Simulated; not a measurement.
# Al₂Zn: an internal coordinate against the cell, part 2 of 2

A grid of calculations on Al₂Zn (P-3m1, No. 164; 3 atoms in the cell), to see where the energy is lowest and how it rises around there.

DFT LDA, scalar-relativistic, plane waves, PAW. The steps go on from the part before.

**6. Reference cell**

Contents of input.yaml:

```yaml
crystal:
  lattice:
    - [2.7699462163, 0.0, 0.0]
    - [-1.3849731081, 2.3988437904, 0.0]
    - [0.0, 0.0, 6.8260673938]
  atoms:
    - { symbol: Al, position: [0.3333333333, 0.6666666667, 0.3282219152] }
    - { symbol: Al, position: [0.6666666667, 0.3333333333, 0.6717780848] }
    - { symbol: Zn, position: [0.0, 0.0, 0.0] }
basis:
  ecutwfc: 520.0
kpoints:
  mp_grid: { grid: [18, 18, 6] }
hamiltonian:
  xc: lda
  pseudopotentials: { kind: paw }
scf:
  occupations: { method: gaussian, width: 0.15 }
output:
  forces: true
  stress: true
  eigenvalues: true
  write_density: true
  write_potential: true
  elf: true
  volumetric_format: npy
```

Run with:

```
$ dft run input.yaml --threads 1 --pin off --max-ram 2048MiB --backend cpu --events-out ev --progress --plain --runs-dir out
```

The log of the run (excerpt; [...] marks lines left out):

```text
[...]
SCF converged after 8 iterations
Free energy (F): -4271.957727 eV
[...]
E sigma→0 (E₀):  -4271.951909 eV
Entropy (-TS):   -0.011638 eV (-3.879 meV/atom)
Fermi energy:    9.462197 eV
[...]
--- Forces (eV/Å), atoms counted from 1 ---
  atom   1  Al     0.00000000    -0.00000000    -0.00181590
  atom   2  Al    -0.00000000     0.00000000     0.00181590
  atom   3  Zn     0.00000000     0.00000000     0.00000000
[...]
--- Stress (GPa, compression-positive) ---
        0.068974       0.000000      -0.000000
        0.000000       0.068974      -0.000000
       -0.000000      -0.000000      -0.084763
  P = ⅓ Tr σ = 0.0177 GPa (0.177 kbar)
--- Band table (eV; the first three rows and the last of 202) ---
  k-point 0: bands = ["-1.9521", "0.7800", "1.1154", "1.6399", "1.6399", "1.9767", "1.9767", "2.0139", "10.4168", "11.2024", "21.3036", "21.3036", "21.6273"]
[...]
```

It took 22 s on 1 thread of Arm Neoverse N1, shared host; peak memory 0.4 GiB.

Density in a lattice plane of the grid's cell (edges 2.77 and 6.83 Å, at 0.000 of the third edge), which holds Zn.

Ten even steps from ' ' (0.12 e/Å³) to '@' (45.59 e/Å³):
```
--..              ..
                    
                    
                    
                    
                    
                    
                    
                    
                    
                    
                    
                    
                    
                    
                    
                    
                    
--..              ..
@@==              ==
```
Columns run along the first of these edges and rows up along the second, over one cell in 10 and 20 even steps from the bottom left corner. Atoms in the plane (fractional): Zn at (0.00, 0.00).

ELF in the same plane.

Values, 12 rows by 6 columns:
```
0.07 0.16 0.23 0.31 0.23 0.16
0.29 0.34 0.40 0.39 0.40 0.34
0.58 0.60 0.56 0.46 0.56 0.60
0.59 0.63 0.60 0.48 0.60 0.63
0.35 0.43 0.57 0.62 0.57 0.43
0.20 0.29 0.49 0.60 0.49 0.29
0.35 0.43 0.57 0.62 0.57 0.43
0.59 0.63 0.60 0.48 0.60 0.63
0.58 0.60 0.56 0.46 0.56 0.60
0.29 0.34 0.40 0.39 0.40 0.34
0.07 0.16 0.23 0.31 0.23 0.16
0.00 0.03 0.21 0.28 0.21 0.03
```
Columns run along the first of these edges and rows up along the second, over one cell in 6 and 12 even steps from the bottom left corner. Atoms in the plane (fractional): Zn at (0.00, 0.00).

Both are smooth fields of the valence electrons: close to the nuclei they are not physical.

The highest ELF values outside the cores: 0.66 beside Al, off the lines to its neighbours, 1.1 Å from Al; 0.66 on the Al–Al line, 1.1 Å from Al.

**7. The grid**

Atoms count from 1 in the order of the input.

The energy is mapped over a free internal coordinate and the cell.

The axes are (1) shift of Al1 along [0 0 1], its symmetry partners moved as symmetry demands (measured in the relaxed cell): 7 values from −0.250 Å; (2) c/a of the conventional cell at fixed volume: 7 values from 1.972 to 2.957.

Nothing else is relaxed (all other coordinates fixed). Energies count from the relaxed crystal. Points are written as (first, second).

Of the runs on the grid, 8 are shown in the steps below; the others differ only in the two coordinates.

**8. The run at (0.083 Å, 2.300)**

Contents of input.yaml:

```yaml
crystal:
  lattice:
    - [2.8344043309, 0.0, 0.0]
    - [-1.4172021654, 2.4546661552, 0.0]
    - [0.0, 0.0, 6.519129961]
  atoms:
    - { symbol: Al, position: [0.3333333333, 0.6666666667, 0.3404251349] }
    - { symbol: Al, position: [0.6666666667, 0.3333333333, 0.6595748651] }
    - { symbol: Zn, position: [0.0, 0.0, 0.0] }
basis:
  ecutwfc: 520.0
kpoints:
  mp_grid: { grid: [18, 18, 6] }
hamiltonian:
  xc: lda
  pseudopotentials: { kind: paw }
scf:
  occupations: { method: gaussian, width: 0.15 }
output:
  forces: true
  stress: true
  eigenvalues: true
```

Run with:

```
$ dft run input.yaml --threads 1 --pin off --max-ram 2048MiB --backend cpu --events-out ev --progress --plain --runs-dir out
```

The log of the run (excerpt; [...] marks lines left out):

```text
Warning: RAYON_NUM_THREADS=1 ignored (pool sized by the plan → 1); use --threads N
[...]
[... 4 set-up lines as earlier in the session ...]
[...]
Crystal: 3 atoms, lattice volume = 45.357 Å³
Basis set: ecut = 520 eV, 1189 PW (Γ)
[...]
  atom   2  Al     0.00000000    -0.00000000     0.84109522
  atom   3  Zn    -0.00000000    -0.00000000     0.00000000
[...]
--- Stress (GPa, compression-positive) ---
       -0.228024       0.000000      -0.000000
        0.000000      -0.228024       0.000000
       -0.000000       0.000000       2.711659
  P = ⅓ Tr σ = 0.7519 GPa (7.519 kbar)
--- Band table (eV; the first three rows and the last of 202) ---
  k-point 0: bands = ["-2.0304", "0.9270", "1.6274", "1.6814", "1.6814", "1.9683", "1.9683", "2.1067", "11.6735", "12.2840", "20.1682", "20.1682", "20.2231"]
[...]
```

It took 16 s on 1 thread of Arm Neoverse N1, shared host; peak memory 0.41 GiB.

That is 23 meV/atom from the zero.

**9. Point (−0.250 Å, 2.957)**

Contents of input.yaml:

```yaml
crystal:
  lattice:
    - [2.606618755, 0.0, 0.0]
    - [-1.3033093775, 2.2573980598, 0.0]
    - [0.0, 0.0, 7.7082929823]
  atoms:
    - { symbol: Al, position: [0.3333333333, 0.6666666667, 0.2915976064] }
    - { symbol: Al, position: [0.6666666667, 0.3333333333, 0.7084023936] }
    - { symbol: Zn, position: [0.0, 0.0, 0.0] }
basis:
  ecutwfc: 520.0
kpoints:
  mp_grid: { grid: [18, 18, 6] }
hamiltonian:
  xc: lda
  pseudopotentials: { kind: paw }
scf:
  occupations: { method: gaussian, width: 0.15 }
output:
  forces: true
  stress: true
  eigenvalues: true
```

Run with:

```
$ dft run input.yaml --threads 1 --pin off --max-ram 2048MiB --backend cpu --events-out ev --progress --plain --runs-dir out
```

The log of the run (excerpt; [...] marks lines left out):

```text
Warning: RAYON_NUM_THREADS=1 ignored (pool sized by the plan → 1); use --threads N
[...]
[... 4 set-up lines as earlier in the session ...]
[...]
Crystal: 3 atoms, lattice volume = 45.357 Å³
Basis set: ecut = 520 eV, 1241 PW (Γ)
[...]
  atom   2  Al    -0.00000000    -0.00000000    -0.70608888
  atom   3  Zn    -0.00000000     0.00000000     0.00000000
[...]
--- Stress (GPa, compression-positive) ---
       12.074466       0.000000       0.000000
        0.000000      12.074466       0.000000
        0.000000       0.000000       1.637376
  P = ⅓ Tr σ = 8.5954 GPa (85.954 kbar)
--- Band table (eV; the first three rows and the last of 202) ---
  k-point 0: bands = ["-2.3463", "-0.3269", "0.2377", "1.1845", "1.1845", "1.6913", "1.6913", "2.0279", "7.4103", "9.2549", "19.0648", "20.3811", "23.5460"]
[...]
```

Run time: 19 s. Hardware: 1 thread of Arm Neoverse N1, shared host; peak memory 0.41 GiB.

Energy on the map's scale: 158 meV/atom.

**10. Grid point (0.083 Å, 2.629)**

Contents of input.yaml:

```yaml
crystal:
  lattice:
    - [2.7110003921, 0.0, 0.0]
    - [-1.355500196, 2.3477952093, 0.0]
    - [0.0, 0.0, 7.1261356308]
  atoms:
    - { symbol: Al, position: [0.3333333333, 0.6666666667, 0.3404251349] }
    - { symbol: Al, position: [0.6666666667, 0.3333333333, 0.6595748651] }
    - { symbol: Zn, position: [0.0, 0.0, 0.0] }
basis:
  ecutwfc: 520.0
kpoints:
  mp_grid: { grid: [18, 18, 6] }
hamiltonian:
  xc: lda
  pseudopotentials: { kind: paw }
scf:
  occupations: { method: gaussian, width: 0.15 }
output:
  forces: true
  stress: true
  eigenvalues: true
```

Run with:

```
$ dft run input.yaml --threads 1 --pin off --max-ram 2048MiB --backend cpu --events-out ev --progress --plain --runs-dir out
```

The log of the run (excerpt; [...] marks lines left out):

```text
[...]
SCF converged after 8 iterations
Free energy (F): -4271.876019 eV
[...]
E sigma→0 (E₀):  -4271.870087 eV
Entropy (-TS):   -0.011864 eV (-3.955 meV/atom)
Fermi energy:    9.391820 eV
[...]
--- Forces (eV/Å), atoms counted from 1 ---
  atom   1  Al    -0.00000000     0.00000000    -0.59602059
  atom   2  Al     0.00000000    -0.00000000     0.59602059
  atom   3  Zn     0.00000000    -0.00000000     0.00000000
[...]
--- Stress (GPa, compression-positive) ---
        2.771118      -0.000000      -0.000000
       -0.000000       2.771118       0.000000
       -0.000000       0.000000      -2.150898
  P = ⅓ Tr σ = 1.1304 GPa (11.304 kbar)
--- Band table (eV; the first three rows and the last of 202) ---
  k-point 0: bands = ["-2.0692", "0.5917", "1.0143", "1.6911", "1.6911", "1.8550", "2.1013", "2.1013", "9.6342", "9.9491", "21.9375", "21.9375", "22.1865"]
[...]
```

Run time: 16 s. Hardware: 1 thread of Arm Neoverse N1, shared host; peak memory 0.41 GiB.

Energy on the map's scale: 27 meV/atom.

**11. The run at (−0.250 Å, 2.300)**

Contents of input.yaml:

```yaml
crystal:
  lattice:
    - [2.8344043309, 0.0, 0.0]
    - [-1.4172021654, 2.4546661552, 0.0]
    - [0.0, 0.0, 6.519129961]
  atoms:
    - { symbol: Al, position: [0.3333333333, 0.6666666667, 0.2915976064] }
    - { symbol: Al, position: [0.6666666667, 0.3333333333, 0.7084023936] }
    - { symbol: Zn, position: [0.0, 0.0, 0.0] }
basis:
  ecutwfc: 520.0
kpoints:
  mp_grid: { grid: [18, 18, 6] }
hamiltonian:
  xc: lda
  pseudopotentials: { kind: paw }
scf:
  occupations: { method: gaussian, width: 0.15 }
output:
  forces: true
  stress: true
  eigenvalues: true
```

Run with:

```
$ dft run input.yaml --threads 1 --pin off --max-ram 2048MiB --backend cpu --events-out ev --progress --plain --runs-dir out
```

The log of the run (excerpt; [...] marks lines left out):

```text
[...]
SCF converged after 7 iterations
Free energy (F): -4271.506750 eV
[...]
E sigma→0 (E₀):  -4271.500390 eV
Entropy (-TS):   -0.012719 eV (-4.240 meV/atom)
Fermi energy:    9.525356 eV
[...]
--- Forces (eV/Å), atoms counted from 1 ---
  atom   1  Al     0.00000000    -0.00000000     1.82210333
  atom   2  Al    -0.00000000     0.00000000    -1.82210333
  atom   3  Zn     0.00000000    -0.00000000     0.00000000
[...]
--- Stress (GPa, compression-positive) ---
        4.337697       0.000000      -0.000000
        0.000000       4.337697       0.000000
       -0.000000       0.000000       8.805799
  P = ⅓ Tr σ = 5.8271 GPa (58.271 kbar)
--- Band table (eV; the first three rows and the last of 202) ---
  k-point 0: bands = ["-2.1865", "0.6334", "0.9661", "1.2005", "1.2005", "1.4414", "1.4414", "2.6949", "11.0687", "13.0085", "20.1486", "20.1486", "21.2225"]
[...]
```

Run time: 15 s. Hardware: 1 thread of Arm Neoverse N1, shared host; peak memory 0.41 GiB.

On the map this point reads 150 meV/atom.

**12. Point (−0.167 Å, 2.300)**

input.yaml, as its differences from that of step 11:

```diff
@@ -6,4 +6,4 @@
   atoms:
-    - { symbol: Al, position: [0.3333333333, 0.6666666667, 0.2915976064] }
-    - { symbol: Al, position: [0.6666666667, 0.3333333333, 0.7084023936] }
+    - { symbol: Al, position: [0.3333333333, 0.6666666667, 0.3038008261] }
+    - { symbol: Al, position: [0.6666666667, 0.3333333333, 0.6961991739] }
     - { symbol: Zn, position: [0.0, 0.0, 0.0] }
```

Run with:

```
$ dft run input.yaml --threads 1 --pin off --max-ram 2048MiB --backend cpu --events-out ev --progress --plain --runs-dir out
```

The log of the run (excerpt; [...] marks lines left out):

```text
Warning: RAYON_NUM_THREADS=1 ignored (pool sized by the plan → 1); use --threads N
[...]
[... 4 set-up lines as earlier in the session ...]
[...]
Crystal: 3 atoms, lattice volume = 45.357 Å³
Basis set: ecut = 520 eV, 1189 PW (Γ)
[...]
  atom   2  Al    -0.00000000     0.00000000    -1.24001902
  atom   3  Zn     0.00000000     0.00000000     0.00000000
[...]
--- Stress (GPa, compression-positive) ---
        1.842369       0.000000      -0.000000
        0.000000       1.842369       0.000000
       -0.000000       0.000000       4.842091
  P = ⅓ Tr σ = 2.8423 GPa (28.423 kbar)
--- Band table (eV; the first three rows and the last of 202) ---
  k-point 0: bands = ["-2.0324", "0.7720", "1.1198", "1.3830", "1.3830", "1.6325", "1.6325", "2.4724", "11.2161", "12.8134", "20.3200", "20.3200", "21.1120"]
[...]
```

It took 16 s on 1 thread of Arm Neoverse N1, shared host; peak memory 0.41 GiB.

On the map this point reads 69 meV/atom.

**13. Grid point (−0.250 Å, 2.136)**

Contents of input.yaml:

```yaml
crystal:
  lattice:
    - [2.9052547563, 0.0, 0.0]
    - [-1.4526273781, 2.5160244235, 0.0]
    - [0.0, 0.0, 6.2050431085]
  atoms:
    - { symbol: Al, position: [0.3333333333, 0.6666666667, 0.2915976064] }
    - { symbol: Al, position: [0.6666666667, 0.3333333333, 0.7084023936] }
    - { symbol: Zn, position: [0.0, 0.0, 0.0] }
basis:
  ecutwfc: 520.0
kpoints:
  mp_grid: { grid: [18, 18, 6] }
hamiltonian:
  xc: lda
  pseudopotentials: { kind: paw }
scf:
  occupations: { method: gaussian, width: 0.15 }
output:
  forces: true
  stress: true
  eigenvalues: true
```

Run with:

```
$ dft run input.yaml --threads 1 --pin off --max-ram 2048MiB --backend cpu --events-out ev --progress --plain --runs-dir out
```

The log of the run (excerpt; [...] marks lines left out):

```text
[...]
SCF converged after 7 iterations
Free energy (F): -4271.441390 eV
[...]
E sigma→0 (E₀):  -4271.436287 eV
Entropy (-TS):   -0.010207 eV (-3.402 meV/atom)
Fermi energy:    9.520911 eV
[...]
--- Forces (eV/Å), atoms counted from 1 ---
  atom   1  Al     0.00000000     0.00000000     1.99878317
  atom   2  Al    -0.00000000    -0.00000000    -1.99878317
  atom   3  Zn    -0.00000000     0.00000000     0.00000000
[...]
--- Stress (GPa, compression-positive) ---
        5.151061       0.000000       0.000000
        0.000000       5.151061       0.000000
        0.000000       0.000000       9.924743
  P = ⅓ Tr σ = 6.7423 GPa (67.423 kbar)
--- Band table (eV; the first three rows and the last of 202) ---
  k-point 0: bands = ["-2.1427", "0.6604", "1.1419", "1.1419", "1.3444", "1.3444", "1.4222", "2.9214", "12.4183", "14.3300", "19.0896", "19.0896", "20.1395"]
[...]
```

Wall time 15 s (1 thread of Arm Neoverse N1, shared host); peak memory 0.41 GiB.

On the map this point reads 172 meV/atom.

**14. The run at (0.000 Å, 2.300)**

Contents of input.yaml:

```yaml
crystal:
  lattice:
    - [2.8344043309, 0.0, 0.0]
    - [-1.4172021654, 2.4546661552, 0.0]
    - [0.0, 0.0, 6.519129961]
  atoms:
    - { symbol: Al, position: [0.3333333333, 0.6666666667, 0.3282219152] }
    - { symbol: Al, position: [0.6666666667, 0.3333333333, 0.6717780848] }
    - { symbol: Zn, position: [0.0, 0.0, 0.0] }
basis:
  ecutwfc: 520.0
kpoints:
  mp_grid: { grid: [18, 18, 6] }
hamiltonian:
  xc: lda
  pseudopotentials: { kind: paw }
scf:
  occupations: { method: gaussian, width: 0.15 }
output:
  forces: true
  stress: true
  eigenvalues: true
```

Run with:

```
$ dft run input.yaml --threads 1 --pin off --max-ram 2048MiB --backend cpu --events-out ev --progress --plain --runs-dir out
```

The log of the run (excerpt; [...] marks lines left out):

```text
Warning: RAYON_NUM_THREADS=1 ignored (pool sized by the plan → 1); use --threads N
[...]
[... 4 set-up lines as earlier in the session ...]
[...]
Crystal: 3 atoms, lattice volume = 45.357 Å³
Basis set: ecut = 520 eV, 1189 PW (Γ)
[...]
  atom   2  Al     0.00000000     0.00000000     0.01058541
  atom   3  Zn     0.00000000    -0.00000000     0.00000000
[...]
--- Stress (GPa, compression-positive) ---
       -0.407764       0.000000      -0.000000
        0.000000      -0.407764       0.000000
       -0.000000       0.000000       1.329086
  P = ⅓ Tr σ = 0.1712 GPa (1.712 kbar)
--- Band table (eV; the first three rows and the last of 202) ---
  k-point 0: bands = ["-1.9512", "0.9084", "1.4531", "1.6208", "1.6208", "1.8941", "1.8941", "2.1780", "11.5372", "12.4412", "20.3669", "20.3669", "20.5793"]
[...]
```

It took 16 s on 1 thread of Arm Neoverse N1, shared host; peak memory 0.41 GiB.

Energy on the map's scale: 2.1 meV/atom.

**15. Point (0.250 Å, 2.136)**

Contents of input.yaml:

```yaml
crystal:
  lattice:
    - [2.9052547563, 0.0, 0.0]
    - [-1.4526273781, 2.5160244235, 0.0]
    - [0.0, 0.0, 6.2050431085]
  atoms:
    - { symbol: Al, position: [0.3333333333, 0.6666666667, 0.364846224] }
    - { symbol: Al, position: [0.6666666667, 0.3333333333, 0.635153776] }
    - { symbol: Zn, position: [0.0, 0.0, 0.0] }
basis:
  ecutwfc: 520.0
kpoints:
  mp_grid: { grid: [18, 18, 6] }
hamiltonian:
  xc: lda
  pseudopotentials: { kind: paw }
scf:
  occupations: { method: gaussian, width: 0.15 }
output:
  forces: true
  stress: true
  eigenvalues: true
  write_density: true
  write_potential: true
  elf: true
  volumetric_format: npy
```

Run with:

```
$ dft run input.yaml --threads 1 --pin off --max-ram 2048MiB --backend cpu --events-out ev --progress --plain --runs-dir out
```

The log of the run (excerpt; [...] marks lines left out):

```text
[...]
SCF converged after 7 iterations
Free energy (F): -4271.072696 eV
[...]
E sigma→0 (E₀):  -4271.065631 eV
Entropy (-TS):   -0.014130 eV (-4.710 meV/atom)
Fermi energy:    9.306430 eV
[...]
--- Forces (eV/Å), atoms counted from 1 ---
  atom   1  Al    -0.00000000    -0.00000000    -4.07841483
  atom   2  Al    -0.00000000     0.00000000     4.07841483
  atom   3  Zn     0.00000000    -0.00000000     0.00000000
[...]
--- Stress (GPa, compression-positive) ---
        4.684906      -0.000000       0.000000
        0.000000       4.684906       0.000000
        0.000000       0.000000      16.173023
  P = ⅓ Tr σ = 8.5143 GPa (85.143 kbar)
--- Band table (eV; the first three rows and the last of 202) ---
  k-point 0: bands = ["-2.3492", "1.1383", "1.7591", "1.7591", "2.0064", "2.0064", "2.2838", "2.2921", "12.9749", "13.5624", "17.9988", "17.9988", "18.6782"]
[...]
```

Wall time 20 s (1 thread of Arm Neoverse N1, shared host); peak memory 0.4 GiB.

Density in a lattice plane of the grid's cell (edges 2.91 and 6.21 Å, at 0.000 of the third edge), which holds Zn.

Ten even steps from '0' (0.14 e/Å³) to '9' (45.69 e/Å³):
```
320000000002
000000000000
000000000000
000000000000
000000000000
000000000000
000000000000
000000000000
000000000000
000000000000
000000000000
000000000000
000000000000
000000000000
000000000000
000000000000
000000000000
000000000000
320000000002
951000000015
```
Columns run along the first of these edges and rows up along the second, over one cell in 12 and 20 even steps from the bottom left corner. Atoms in the plane (fractional): Zn at (0.00, 0.00).

ELF in the same plane.

Ten even steps from '0' (0.00) to '9' (0.76):
```
001223332210
112233333221
233344444333
445555555554
666666666666
666766566766
556776667765
445778887754
345789998754
335789998753
345789998754
445778887754
556776667765
666766566766
666666666666
445555555554
233344444333
112233333221
001223332210
000222322200
```
Columns run along the first of these edges and rows up along the second, over one cell in 12 and 20 even steps from the bottom left corner. Atoms in the plane (fractional): Zn at (0.00, 0.00).

Both are smooth fields of the valence electrons: close to the nuclei they are not physical.

Outside the cores ELF peaks at 0.76 on the Al–Al line, 1.2 Å from Al; 0.65 beside Al, off the lines to its neighbours, 1.1 Å from Al; 0.64 on the Al–Zn line, 1.0 Å from Al.

Energy on the map's scale: 295 meV/atom.

**16. Energy over the grid**

49 points were computed. Energies in meV/atom, from the relaxed crystal:

```tsv
c/a of the conventional cell at fixed volume ↓, shift of Al1 along [0 0 1], its symmetry partners moved alike (measured in the relaxed cell) (Å) →	−0.250	−0.167	−0.083	0.000	0.083	0.167	0.250
2.957	158	121	98	89	96	132	216
2.793	132	85	56	45	56	104	206
2.629	124	65	27	12	27	86	206
2.464	132	60	16	0	19	86	220
2.300	150	69	19	2	23	98	246
2.136	172	86	33	16	44	132	295
1.972	195	105	52	40	80	182	354
```

The largest force on an atom (eV/Å) at each point:

| c/a of the conventional cell at fixed volume ↓, shift of Al1 along [0 0 1], its symmetry partners moved alike (measured in the relaxed cell) (Å) → | −0.250 | −0.167 | −0.083 | 0.000 | 0.083 | 0.167 | 0.250 |
| --- | --- | --- | --- | --- | --- | --- | --- |
| 2.957 | 0.71 | 0.46 | 0.26 | 0.03 | 0.30 | 0.88 | 1.92 |
| 2.793 | 0.94 | 0.62 | 0.34 | 0.02 | 0.44 | 1.17 | 2.31 |
| 2.629 | 1.22 | 0.83 | 0.47 | 0.03 | 0.60 | 1.48 | 2.73 |
| 2.464 | 1.53 | 1.04 | 0.55 | 0.00 | 0.73 | 1.72 | 3.21 |
| 2.300 | 1.82 | 1.24 | 0.64 | 0.01 | 0.84 | 2.03 | 3.65 |
| 2.136 | 2.00 | 1.39 | 0.73 | 0.08 | 1.11 | 2.42 | 4.08 |
| 1.972 | 2.21 | 1.51 | 0.71 | 0.26 | 1.46 | 2.82 | 4.39 |

**17. Summary of results**

What follows sums up all 2 parts. Changes of volume or cell count from the first structure of part 1.

| quantity | value |
| --- | --- |
| relaxed cell | a = 2.770 Å, b = 2.770 Å, c = 6.826 Å, α = 90.00°, β = 90.00°, γ = 120.00° |
| space group (0.01 Å) | P-3m1 (No. 164) |
| volume | 15.12 Å³/atom |
| lowest point | (0.000 Å, 2.464), 0 meV/atom |
| highest computed point | (0.250 Å, 1.972), 354 meV/atom above the lowest |
| largest force on an atom (eV/Å) | 0.00 at (0.000 Å, 2.464) to 4.39 at (0.250 Å, 1.972); 0.00 at the lowest point |
| time for all points | 14 min on 1 thread, shared host |
| step 4, run with dr2_threshold 1.0e-14 (against step 3) | converged, 11 SCF cycles |

What this shows: The relaxed volume is 2.2 % smaller than at the start. The lowest computed point is at (0.000 Å, 2.464), which is the relaxed crystal itself. The grid shows no other well, apart from its symmetry copies. The highest computed point, (0.250 Å, 1.972), lies 354 meV/atom above the lowest. Round the minimum the two coordinates are nearly uncoupled. With the other coordinates free, the energies away from the reference would be the same or lower.
